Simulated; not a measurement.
# CaF2: a listed cell, distorted in several ways, part 2 of 2

Aim: see how energy, forces, stress and gap of CaF2 answer to further strains and shifts, swapped elements, distortions that keep the symmetry, other functionals. Nothing is relaxed unless a step says so.

DFT PBEsol, scalar-relativistic, plane waves, PAW.

## 6. One element swapped, cell strained: Ca → Be

input.yaml

```yaml
crystal:
  lattice:
    - [3.0860873506, 0.0, 0.0]
    - [0.0, 3.0860873506, 0.0]
    - [0.0, 0.0, 2.4879939491]
  atoms:
    - { symbol: Be, position: [0.0, 0.0, 0.5] }
    - { symbol: F, position: [0.0, 0.5, 0.0] }
    - { symbol: F, position: [0.5, 0.0, 0.0] }
basis:
  ecutwfc: 420
kpoints:
  mp_grid: { grid: [8, 8, 10] }
hamiltonian:
  xc: pbesol
scf:
  occupations: { method: gaussian, width: 0.02 }
output:
  forces: true
  stress: true
  eigenvalues: true
  populations: true
```

Command:

```bash
$ dft run input.yaml --threads 1 --pin off --max-ram 1331MiB --backend cpu --events-out ev --progress --plain --runs-dir out
```

Output, shortened:

```text
Warning: RAYON_NUM_THREADS=1 ignored (pool sized by the plan → 1); use --threads N
[...]
Pseudopotentials: kind: paw
Pseudopotential: Be, paw, valence charge 2, recommended cutoff 420 eV (normal), Be.paw
Pseudopotential: F, paw, valence charge 7, recommended cutoff 420 eV (normal), F.paw
Functional definition: PBEsol
[...]
Crystal: 3 atoms, lattice volume = 23.695 Å³
Basis set: ecut = 420 eV, 473 PW (Γ), exchange–correlation on 48×48×36 points (8 copies of the dense FFT grid, shifted against one another)
Bands: 12, of which v1, the nominal top of the filled ones, is band 8 counted from 1 (7 counted from 0)
Symmetry: 16 space group operations
Space group: P4/mmm (ITA 123), of the structure as read, at distance tolerance 2.9e-5 Å
k-points: 90 of 640
[...]
SCF iter   1: F=—  HF=-1691.924846 eV  |F-HF|=—  |Δ(HF+E_count)|=         —  Δρ=1.44e-2  dr2=3.02e-2  ethr=1.77e-3  ⟨swp⟩=6.6  Hψ=6590  notcnv=0
[...]
SCF converged after 6 iterations
Free energy (F): -1691.914664 eV
[...]
E sigma→0 (E₀):  -1691.914664 eV
Fermi energy:    7.272912 eV
[...]
--- Forces (eV/Å), atoms counted from 1 ---
  atom   1  Be    -0.00000000    -0.00000000     0.00000000
  atom   2  F      0.00000000     0.00000000     0.00000000
  atom   3  F      0.00000000     0.00000000     0.00000000
[...]
--- Stress (GPa, compression-positive) ---
       15.120538       0.000000       0.000000
        0.000000      15.120538       0.000000
        0.000000       0.000000     -25.980377
  P = ⅓ Tr σ = 1.4202 GPa (14.202 kbar)
--- Band table (eV; the first three rows and the last of 90) ---
  k-point 0: bands = ["-18.7520", "-15.7469", "-0.8001", "-0.8001", "1.7659", "3.6008", "4.0451", "4.0451", "9.2472", "16.1260", "18.0339", "18.0339"]
[...]
--- Löwdin populations: 3 sites ---
  site symbol       q [e]
     0     Be      0.4181
     1      F      7.6893
     2      F      7.6893
  spilling = 0.012713 (of n_electrons = 16.000000)
```

It took 4.6 s on 1 thread of an x86-64 CPU, shared host; peak memory 0.32 GiB.

By site:

```
atom  Löwdin electrons
 Be1              0.42
  F2              7.69
  F3              7.69
```

The Löwdin counts miss 0.20 of the 16 electrons, which the atomic orbitals do not span, so they are no charges.

## 7. A change within the space group

What differs from the listed cell: strain xx, yy, zz, yz, xz, xy = -5.2, -5.2, +3.8, +0.0, +0.0, +0.0 %.

input.yaml

```yaml
crystal:
  lattice:
    - [3.5540702638, 0.0, 0.0]
    - [0.0, 3.5540702638, 0.0]
    - [0.0, 0.0, 3.1373407668]
  atoms:
    - { symbol: Ca, position: [0.0, 0.0, 0.5] }
    - { symbol: F, position: [0.0, 0.5, 0.0] }
    - { symbol: F, position: [0.5, 0.0, 0.0] }
basis:
  ecutwfc: 420
kpoints:
  mp_grid: { grid: [6, 6, 8] }
hamiltonian:
  xc: pbesol
scf:
  occupations: { method: gaussian, width: 0.02 }
output:
  forces: true
  stress: true
  eigenvalues: true
```

Command:

```bash
$ dft run input.yaml --threads 1 --pin off --max-ram 1331MiB --backend cpu --events-out ev --progress --plain --runs-dir out
```

Output, shortened:

```text
Warning: RAYON_NUM_THREADS=1 ignored (pool sized by the plan → 1); use --threads N
[...]
[... 4 set-up lines as earlier in the session ...]
[...]
Crystal: 3 atoms, lattice volume = 39.629 Å³
Basis set: ecut = 420 eV, 751 PW (Γ), exchange–correlation on 48×48×48 points (8 copies of the dense FFT grid, shifted against one another)
Bands: 16, of which v1, the nominal top of the filled ones, is band 12 counted from 1 (11 counted from 0)
[... 1 set-up line as earlier in the session ...]
Space group: P4/mmm (ITA 123), of the structure as read, at distance tolerance 3.4e-5 Å
k-points: 50 of 288
[...]
SCF iter   1: F=—  HF=-3400.043353 eV  |F-HF|=—  |Δ(HF+E_count)|=         —  Δρ=1.40e-2  dr2=4.81e-2  ethr=1.77e-3  ⟨swp⟩=7.7  Hψ=5198  notcnv=0
[...]
SCF iter   6: F=-3400.027316 eV  HF=-3400.027316 eV  |F-HF|=1.87e-9  |Δ(HF+E_count)|=   1.70e-7  Δρ=6.84e-6  dr2=1.37e-8  ethr=4.17e-10  ⟨swp⟩=5.3  Hψ=3644  notcnv=0
[...]
SCF converged after 6 iterations
Free energy (F): -3400.027316 eV
[...]
E sigma→0 (E₀):  -3400.027316 eV
Fermi energy:    6.961097 eV
[...]
--- Forces (eV/Å), atoms counted from 1 ---
  atom   1  Ca     0.00000000     0.00000000     0.00000000
  atom   2  F      0.00000000    -0.00000000     0.00000000
  atom   3  F     -0.00000000     0.00000000     0.00000000
[...]
--- Stress (GPa, compression-positive) ---
        7.287067       0.000000       0.000000
        0.000000       7.287067       0.000000
        0.000000       0.000000     -11.419348
  P = ⅓ Tr σ = 1.0516 GPa (10.516 kbar)
--- Band table (eV; the first three rows and the last of 50) ---
  k-point 0: bands = ["-32.7001", "-16.2494", "-15.2885", "-13.7514", "-13.7514", "-13.5179", "1.9296", "1.9296", "2.5986", "3.1441", "4.0750", "4.0750", "9.2305", "11.3792", "11.6580", "13.0931"]
[...]
```

It took 3.5 s on 1 thread of an x86-64 CPU, shared host; peak memory 0.32 GiB.

## 8. A distortion that keeps the symmetry

What differs from the listed cell: strain xx, yy, zz, yz, xz, xy = -1.4, -1.4, +4.6, +0.0, +0.0, +0.0 %.

input.yaml, as its differences from that of step 7:

```diff
@@ -2,5 +2,5 @@
   lattice:
-    - [3.5540702638, 0.0, 0.0]
-    - [0.0, 3.5540702638, 0.0]
-    - [0.0, 0.0, 3.1373407668]
+    - [3.696666525, 0.0, 0.0]
+    - [0.0, 3.696666525, 0.0]
+    - [0.0, 0.0, 3.1616146057]
   atoms:
```

Command:

```bash
$ dft run input.yaml --threads 1 --pin off --max-ram 1331MiB --backend cpu --events-out ev --progress --plain --runs-dir out
```

Output, shortened:

```text
Warning: RAYON_NUM_THREADS=1 ignored (pool sized by the plan → 1); use --threads N
[...]
[... 4 set-up lines as earlier in the session ...]
[...]
Crystal: 3 atoms, lattice volume = 43.205 Å³
Basis set: ecut = 420 eV, 827 PW (Γ), exchange–correlation on 50×50×48 points (8 copies of the dense FFT grid, shifted against one another)
Bands: 16, of which v1, the nominal top of the filled ones, is band 12 counted from 1 (11 counted from 0)
[... 2 set-up lines as earlier in the session ...]
k-points: 50 of 288
[...]
SCF iter   1: F=—  HF=-3400.072586 eV  |F-HF|=—  |Δ(HF+E_count)|=         —  Δρ=1.33e-2  dr2=4.70e-2  ethr=1.77e-3  ⟨swp⟩=7.6  Hψ=5176  notcnv=0
[...]
SCF iter   6: F=-3400.057425 eV  HF=-3400.057425 eV  |F-HF|=2.74e-9  |Δ(HF+E_count)|=   2.21e-7  Δρ=5.43e-6  dr2=1.00e-8  ethr=4.17e-10  ⟨swp⟩=5.2  Hψ=3635  notcnv=0
[...]
SCF converged after 6 iterations
Free energy (F): -3400.057425 eV
[...]
E sigma→0 (E₀):  -3400.057425 eV
Fermi energy:    6.036821 eV
[...]
--- Forces (eV/Å), atoms counted from 1 ---
  atom   1  Ca     0.00000000     0.00000000     0.00000000
  atom   2  F      0.00000000     0.00000000     0.00000000
  atom   3  F      0.00000000     0.00000000     0.00000000
[...]
--- Stress (GPa, compression-positive) ---
       -1.311399       0.000000       0.000000
        0.000000      -1.311399       0.000000
        0.000000       0.000000     -12.870966
  P = ⅓ Tr σ = -5.1646 GPa (-51.646 kbar)
--- Band table (eV; the first three rows and the last of 50) ---
  k-point 0: bands = ["-33.9248", "-16.8990", "-16.1546", "-14.9631", "-14.9631", "-14.7541", "1.1946", "1.1946", "1.8741", "2.3458", "3.0739", "3.0739", "8.4315", "9.8081", "10.6458", "11.7787"]
[...]
```

Wall time 3.7 s (1 thread of an x86-64 CPU, shared host); peak memory 0.33 GiB.

## 9. A distortion of lower symmetry

What differs from the listed cell: strain xx, yy, zz, yz, xz, xy = +7.4, +4.2, -3.2, +0.0, +0.0, +0.0 %.

input.yaml, as its differences from that of step 8:

```diff
@@ -2,5 +2,5 @@
   lattice:
-    - [3.696666525, 0.0, 0.0]
-    - [0.0, 3.696666525, 0.0]
-    - [0.0, 0.0, 3.1616146057]
+    - [4.0286162227, 0.0, 0.0]
+    - [0.0, 3.9080674507, 0.0]
+    - [0.0, 0.0, 2.927189176]
   atoms:
```

Command:

```bash
$ dft run input.yaml --threads 1 --pin off --max-ram 1331MiB --backend cpu --events-out ev --progress --plain --runs-dir out
```

Output, shortened:

```text
Warning: RAYON_NUM_THREADS=1 ignored (pool sized by the plan → 1); use --threads N
[...]
[... 4 set-up lines as earlier in the session ...]
[...]
Crystal: 3 atoms, lattice volume = 46.086 Å³
Basis set: ecut = 420 eV, 909 PW (Γ), exchange–correlation on 54×54×40 points (8 copies of the dense FFT grid, shifted against one another)
Bands: 16, of which v1, the nominal top of the filled ones, is band 12 counted from 1 (11 counted from 0)
Symmetry: 8 space group operations
Space group: Pmmm (ITA 47), of the structure as read, at distance tolerance 3.6e-5 Å
k-points: 80 of 288
[...]
SCF iter   1: F=—  HF=-3399.895254 eV  |F-HF|=—  |Δ(HF+E_count)|=         —  Δρ=1.29e-2  dr2=4.73e-2  ethr=1.77e-3  ⟨swp⟩=7.8  Hψ=8333  notcnv=0
[...]
SCF iter   7: F=-3399.880701 eV  HF=-3399.880701 eV  |F-HF|=7.51e-9  |Δ(HF+E_count)|=   4.36e-8  Δρ=4.16e-6  dr2=4.28e-9  ethr=4.17e-10  ⟨swp⟩=5.7  Hψ=6018  notcnv=0
[...]
SCF converged after 7 iterations
Free energy (F): -3399.880701 eV
[...]
E sigma→0 (E₀):  -3399.880701 eV
Fermi energy:    4.986670 eV
[...]
--- Forces (eV/Å), atoms counted from 1 ---
  atom   1  Ca    -0.00000000     0.00000000     0.00000000
  atom   2  F      0.00000000     0.00000000     0.00000000
  atom   3  F      0.00000000     0.00000000     0.00000000
[...]
--- Stress (GPa, compression-positive) ---
      -13.982201       0.000000       0.000000
        0.000000     -11.178493       0.000000
        0.000000       0.000000       1.664283
  P = ⅓ Tr σ = -7.8321 GPa (-78.321 kbar)
--- Band table (eV; the first three rows and the last of 80) ---
  k-point 0: bands = ["-35.0683", "-17.5431", "-16.9892", "-16.0562", "-16.0413", "-15.7721", "0.4676", "0.5167", "1.5628", "1.9447", "2.0184", "2.0476", "7.3928", "8.7264", "10.2681", "10.4144"]
[...]
```

Run time: 6.7 s. Hardware: 1 thread of an x86-64 CPU, shared host; peak memory 0.35 GiB.

## 10. All points side by side

This closing draws on all 2 parts.

```
step                                               case  energy (meV/atom)  pressure (GPa)  largest force (eV/Å)  gap on the mesh (eV)
   2                functional and cell changed: r2SCAN                n/a            -0.8                  0.00                  5.76
   4  substitution of an element, cell strained: F → Br                n/a             3.9                  0.00                  1.13
   6        one element swapped, cell strained: Ca → Be                n/a             1.4                  0.00                  3.95
   7                    a change within the space group               +0.0             1.1                  0.00                  4.54
   8               a distortion that keeps the symmetry              -10.0            -5.2                  0.00                  4.79
   9                     a distortion of lower symmetry              +48.9            -7.8                  0.00                  4.81
```

Energies are counted from step 7, with the smearing taken to zero. Other atoms or functionals have another zero of energy (n/a). 

Among the distorted cells of the listed formula and level the gap runs from 4.54 eV to 4.81 eV.

These are semilocal Kohn-Sham gaps, which aren't the measured quantity. Such gaps usually fall short of the measured ones.
